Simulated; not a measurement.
# Molecular dynamics of Na₃IO

Input:

```yaml
accuracy: low
crystal:
  lattice:
    - [6.691675, 0.0, 0.0]
    - [-3.345838, 5.795161, 0.0]
    - [0.0, 0.0, 16.307932]
  atoms:
    - { symbol: Na, position: [0.8343025, 0.6686051, 0.420916] }
    - { symbol: Na, position: [0.8343025, 0.6686051, 0.079084] }
    - { symbol: Na, position: [0.527871, 0.472129, 0.25] }
    - { symbol: Na, position: [0.3313949, 0.1656975, 0.079084] }
    - { symbol: Na, position: [0.3313949, 0.1656975, 0.420916] }
    - { symbol: Na, position: [0.9442579, 0.472129, 0.25] }
    - { symbol: Na, position: [0.527871, 0.0557421, 0.25] }
    - { symbol: Na, position: [0.1656975, 0.8343025, 0.579084] }
    - { symbol: Na, position: [0.1656975, 0.8343025, 0.920916] }
    - { symbol: Na, position: [0.8343025, 0.1656975, 0.420916] }
    - { symbol: Na, position: [0.8343025, 0.1656975, 0.079084] }
    - { symbol: Na, position: [0.472129, 0.9442579, 0.75] }
    - { symbol: Na, position: [0.0557421, 0.527871, 0.75] }
    - { symbol: Na, position: [0.6686051, 0.8343025, 0.579084] }
    - { symbol: Na, position: [0.6686051, 0.8343025, 0.920916] }
    - { symbol: Na, position: [0.472129, 0.527871, 0.75] }
    - { symbol: Na, position: [0.1656975, 0.3313949, 0.579084] }
    - { symbol: Na, position: [0.1656975, 0.3313949, 0.920916] }
    - { symbol: I, position: [0.6666667, 0.3333333, 0.5997098] }
    - { symbol: I, position: [0.0, 0.0, 0.75] }
    - { symbol: I, position: [0.6666667, 0.3333333, 0.9002902] }
    - { symbol: I, position: [0.0, 0.0, 0.25] }
    - { symbol: I, position: [0.3333333, 0.6666667, 0.0997098] }
    - { symbol: I, position: [0.3333333, 0.6666667, 0.4002902] }
    - { symbol: O, position: [0.6666667, 0.3333333, 0.3503237] }
    - { symbol: O, position: [0.0, 0.0, 0.5] }
    - { symbol: O, position: [0.0, 0.0, 0.0] }
    - { symbol: O, position: [0.6666667, 0.3333333, 0.1496763] }
    - { symbol: O, position: [0.3333333, 0.6666667, 0.8503237] }
    - { symbol: O, position: [0.3333333, 0.6666667, 0.6496763] }
basis:
  ecutwfc: 420.0
kpoints:
  mp_grid: { grid: [2, 2, 1] }
hamiltonian:
  xc: lda
scf:
  occupations: { method: fermi_dirac, width: 0.05 }
  lower_state_search: "off"
md:
  timestep: 1
  n_steps: 400
  ensemble: nvt_nose_hoover
  temperature: 900.0
  initial_velocities: maxwell_boltzmann
  seed: 191850
  nose_hoover: { tau: 200.0, chain_length: 3 }
```

Command:

```bash
$ dft run input.yaml --threads 4 --pin off --max-ram 10240MiB --backend cpu --events-out ev --progress --plain --runs-dir out
```

It starts from an unrelaxed structure (largest force component 0.14 eV/Å).

Output, in part (step lines):

```
md step     0: t =     0.00 fs  T =   900.0 K  F+E_penalty+E_count = -73889.12000531 eV  E_kin = 3.373686 eV  conserved = -73885.74631933 eV  (9 SCF iters)
md step     1: t =     1.00 fs  T =   898.7 K  F+E_penalty+E_count = -73889.11513179 eV  E_kin = 3.368819 eV  conserved = -73885.74631316 eV  (8 SCF iters)
md step     2: t =     2.00 fs  T =   894.3 K  F+E_penalty+E_count = -73889.09851472 eV  E_kin = 3.352216 eV  conserved = -73885.74629899 eV  (8 SCF iters)
md step     3: t =     3.00 fs  T =   886.8 K  F+E_penalty+E_count = -73889.07036690 eV  E_kin = 3.324091 eV  conserved = -73885.74627776 eV  (8 SCF iters)
md step     4: t =     4.00 fs  T =   876.3 K  F+E_penalty+E_count = -73889.03102980 eV  E_kin = 3.284786 eV  conserved = -73885.74624955 eV  (8 SCF iters)
md step     5: t =     5.00 fs  T =   862.9 K  F+E_penalty+E_count = -73888.98097522 eV  E_kin = 3.234776 eV  conserved = -73885.74621363 eV  (4 SCF iters)
md step     6: t =     6.00 fs  T =   846.9 K  F+E_penalty+E_count = -73888.92080741 eV  E_kin = 3.174666 eV  conserved = -73885.74617002 eV  (3 SCF iters)
md step     7: t =     7.00 fs  T =   828.4 K  F+E_penalty+E_count = -73888.85126498 eV  E_kin = 3.105198 eV  conserved = -73885.74611909 eV  (2 SCF iters)
[... lines left out ...]
md step   400: t =   400.00 fs  T =   594.9 K  F+E_penalty+E_count = -73886.46343661 eV  E_kin = 2.230087 eV  conserved = -73885.74528077 eV  (9 SCF iters)
```

The steps, from the saved trajectory:

```json
{"time (fs)": "0", "T (K)": "900", "potential energy less start (eV)": "0.000", "conserved less start (meV/atom)": "0.00"}
{"time (fs)": "13", "T (K)": "680", "potential energy less start (eV)": "0.825", "conserved less start (meV/atom)": "0.02"}
{"time (fs)": "26", "T (K)": "431", "potential energy less start (eV)": "1.766", "conserved less start (meV/atom)": "0.04"}
{"time (fs)": "39", "T (K)": "460", "potential energy less start (eV)": "1.666", "conserved less start (meV/atom)": "0.02"}
{"time (fs)": "52", "T (K)": "417", "potential energy less start (eV)": "1.845", "conserved less start (meV/atom)": "0.02"}
{"time (fs)": "65", "T (K)": "344", "potential energy less start (eV)": "2.141", "conserved less start (meV/atom)": "0.03"}
{"time (fs)": "78", "T (K)": "434", "potential energy less start (eV)": "1.833", "conserved less start (meV/atom)": "0.03"}
{"time (fs)": "91", "T (K)": "534", "potential energy less start (eV)": "1.505", "conserved less start (meV/atom)": "0.01"}
{"time (fs)": "104", "T (K)": "462", "potential energy less start (eV)": "1.831", "conserved less start (meV/atom)": "0.03"}
{"time (fs)": "117", "T (K)": "413", "potential energy less start (eV)": "2.066", "conserved less start (meV/atom)": "0.02"}
{"time (fs)": "130", "T (K)": "346", "potential energy less start (eV)": "2.368", "conserved less start (meV/atom)": "0.03"}
{"time (fs)": "143", "T (K)": "335", "potential energy less start (eV)": "2.457", "conserved less start (meV/atom)": "0.03"}
{"time (fs)": "156", "T (K)": "437", "potential energy less start (eV)": "2.130", "conserved less start (meV/atom)": "0.02"}
{"time (fs)": "169", "T (K)": "480", "potential energy less start (eV)": "2.041", "conserved less start (meV/atom)": "0.03"}
{"time (fs)": "182", "T (K)": "469", "potential energy less start (eV)": "2.148", "conserved less start (meV/atom)": "0.03"}
{"time (fs)": "195", "T (K)": "531", "potential energy less start (eV)": "1.979", "conserved less start (meV/atom)": "0.03"}
{"time (fs)": "208", "T (K)": "608", "potential energy less start (eV)": "1.760", "conserved less start (meV/atom)": "0.03"}
{"time (fs)": "221", "T (K)": "593", "potential energy less start (eV)": "1.878", "conserved less start (meV/atom)": "0.03"}
{"time (fs)": "234", "T (K)": "566", "potential energy less start (eV)": "2.036", "conserved less start (meV/atom)": "0.05"}
{"time (fs)": "247", "T (K)": "725", "potential energy less start (eV)": "1.499", "conserved less start (meV/atom)": "0.02"}
{"time (fs)": "260", "T (K)": "689", "potential energy less start (eV)": "1.694", "conserved less start (meV/atom)": "0.04"}
{"time (fs)": "273", "T (K)": "621", "potential energy less start (eV)": "2.000", "conserved less start (meV/atom)": "0.04"}
{"time (fs)": "286", "T (K)": "644", "potential energy less start (eV)": "1.961", "conserved less start (meV/atom)": "0.04"}
{"time (fs)": "299", "T (K)": "676", "potential energy less start (eV)": "1.896", "conserved less start (meV/atom)": "0.03"}
{"time (fs)": "312", "T (K)": "682", "potential energy less start (eV)": "1.931", "conserved less start (meV/atom)": "0.03"}
{"time (fs)": "325", "T (K)": "654", "potential energy less start (eV)": "2.091", "conserved less start (meV/atom)": "0.04"}
{"time (fs)": "338", "T (K)": "637", "potential energy less start (eV)": "2.210", "conserved less start (meV/atom)": "0.03"}
{"time (fs)": "351", "T (K)": "620", "potential energy less start (eV)": "2.330", "conserved less start (meV/atom)": "0.04"}
{"time (fs)": "364", "T (K)": "623", "potential energy less start (eV)": "2.378", "conserved less start (meV/atom)": "0.04"}
{"time (fs)": "377", "T (K)": "599", "potential energy less start (eV)": "2.530", "conserved less start (meV/atom)": "0.03"}
{"time (fs)": "390", "T (K)": "590", "potential energy less start (eV)": "2.624", "conserved less start (meV/atom)": "0.04"}
```

All steps were run. The conserved energy stayed within 0.047 meV per atom of its start (net change 0.035 meV per atom), so the integration is sound. The mean temperature of the second half is 30 % below the set value. A run of 0.4 ps of so small a system gives no equilibrium averages. Limits of this set-up: coarse k mesh, low accuracy level.

Mean squared displacements from the first frame to the last, about the centre of mass: Na 0.12 Å², I 0.19 Å², O 0.07 Å².

Last frame:

```xyz
30
Lattice="6.6917 0.0000 0.0000 -3.3458 5.7952 0.0000 0.0000 0.0000 16.3079" Properties=species:S:1:pos:R:3
Na 3.431 3.675 6.948
Na 3.190 3.844 0.970
Na 1.664 2.804 3.942
Na 1.678 1.308 1.128
Na 1.534 0.549 6.612
Na 4.909 2.960 3.993
Na 3.552 0.523 4.044
Na -1.887 4.663 9.595
Na -1.540 4.915 15.094
Na 4.891 0.557 6.619
Na 5.070 1.237 1.246
Na -0.177 5.352 11.918
Na -1.329 3.082 12.149
Na 1.869 4.362 9.303
Na 1.718 5.184 14.571
Na 1.238 2.912 12.207
Na -0.022 1.897 9.209
Na -0.211 2.102 15.111
I 3.311 2.063 10.376
I -0.076 -0.036 11.777
I 3.491 1.992 14.937
I 0.025 0.278 3.716
I -0.039 3.896 1.955
I 0.075 3.472 6.625
O 3.199 1.817 5.894
O -0.097 -0.265 8.036
O 0.167 0.242 -0.311
O 3.341 1.914 2.387
O -0.052 3.883 13.704
O 0.153 3.742 10.423
```

Time of the run: 17 min on 4 threads of Intel(R) Xeon(R) Platinum 8488C (Sapphire Rapids), on a shared host, peak memory 2.4 GiB.
